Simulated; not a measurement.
# Hf2AlN3: a trial structure relaxed, part 4 of 4

Aim: relax a trial structure of Hf2AlN3 and see where it ends.

DFT PBE, scalar-relativistic, plane waves, PAW.

## 5. Variant: preconditioner local_kerker

Input file input.yaml:

```yaml
crystal:
  lattice:
    - [3.0706636257, 0.0, 0.0]
    - [-1.5353318129, 2.6592727063, 0.0]
    - [0.0, 0.0, 16.145228237]
  atoms:
    - { symbol: Hf, position: [0.6666666667, 0.3333333333, 0.5835262758] }
    - { symbol: Hf, position: [0.6666666667, 0.3333333333, 0.9164737242] }
    - { symbol: Hf, position: [0.3333333333, 0.6666666667, 0.0835262758] }
    - { symbol: Hf, position: [0.3333333333, 0.6666666667, 0.4164737242] }
    - { symbol: Al, position: [0.6666666667, 0.3333333333, 0.25] }
    - { symbol: Al, position: [0.3333333333, 0.6666666667, 0.75] }
    - { symbol: "N", position: [0.0, 0.0, 0.0] }
    - { symbol: "N", position: [0.0, 0.0, 0.327169226] }
    - { symbol: "N", position: [0.0, 0.0, 0.672830774] }
    - { symbol: "N", position: [0.0, 0.0, 0.172830774] }
    - { symbol: "N", position: [0.0, 0.0, 0.5] }
    - { symbol: "N", position: [0.0, 0.0, 0.827169226] }
basis:
  ecutwfc: 420
kpoints:
  mp_grid: { grid: [12, 12, 4] }
hamiltonian:
  xc: pbe
scf:
  occupations: { method: gaussian, width: 0.1 }
  mixing: { preconditioner: local_kerker }
output:
  forces: true
  eigenvalues: true
  stress: true
```

The run is started by

```sh
$ dft run input.yaml --threads 1 --pin off --max-ram 2560MiB --backend cpu --events-out ev --progress --plain --runs-dir out
```

Log (excerpt; [...] marks lines left out):

```text
Warning: RAYON_NUM_THREADS=1 ignored (pool sized by the plan → 1); use --threads N
[...]
Pseudopotentials: kind: paw
Pseudopotential: Hf, paw, valence charge 26, recommended cutoff 420 eV (normal), Hf.paw
Pseudopotential: Al, paw, valence charge 3, recommended cutoff 420 eV (normal), Al.paw
Pseudopotential: N, paw, valence charge 5, recommended cutoff 420 eV (normal), N.paw
Functional definition: PBE
[...]
Crystal: 12 atoms, lattice volume = 131.838 Å³
[...]
  atom   5  Al    -0.00000000    -0.00000000     0.00000000
  atom   6  Al     0.00000000     0.00000000    -0.00000000
  atom   7  N      0.00000000    -0.00000000    -0.00000000
  atom   8  N      0.00000000     0.00000000    -0.00996412
[...]
--- Stress (GPa, compression-positive) ---
       -0.000478      -0.000000       0.000000
        0.000000      -0.000478      -0.000000
        0.000000      -0.000000      -0.010217
  P = ⅓ Tr σ = -0.0037 GPa (-0.037 kbar)
--- Band table (eV; the first three rows and the last of 57) ---
[...]
```

It took 44 s on 1 thread of Intel Xeon Platinum 8259CL at 2.50GHz (Skylake/Cascade Lake), shared host; peak memory 0.75 GiB.

```csv
run,ending,energy change,pressure (GPa),gap (eV),force (eV/Å),cycles,time
step 4,converged,0,0.0,0.00,0.01,-,3.1 min
variant,converged,0.0 meV/atom,0.0,0.00,0.01,8,44 s
```

The changed mixing doesn't alter the result here (within 0.5 meV/atom).

## 6. Results

This closing draws on all 4 parts. Changes of volume or cell count from the first structure of part 1.

```
                                                              quantity                                                                        value
                                symmetry at the end (tolerance 0.05 Å)                                               space group P6_3/mmc (No. 194)
                                                     conventional cell  a = 3.071 Å, b = 3.071 Å, c = 16.145 Å, α = 90.00°, β = 90.00°, γ = 120.00°
                                                                volume                                                                10.99 Å³/atom
energy over the elements (uncorrected; H, N, O, F and Cl as molecules)                                                                -1.21 eV/atom
                                                       gap on the mesh                                                                 none (metal)
```

**Reading.** The space group P6_3/mmc (No. 194) is kept, and the volume per atom shrinks by 23.1 % from the first guess. A negative formation energy is needed for stability but isn't enough; other structures and compounds were not set against it here. No finished test with a distortion of lower symmetry is shown, so the end may be a saddle point. The runs treat Hf without spin-orbit coupling.
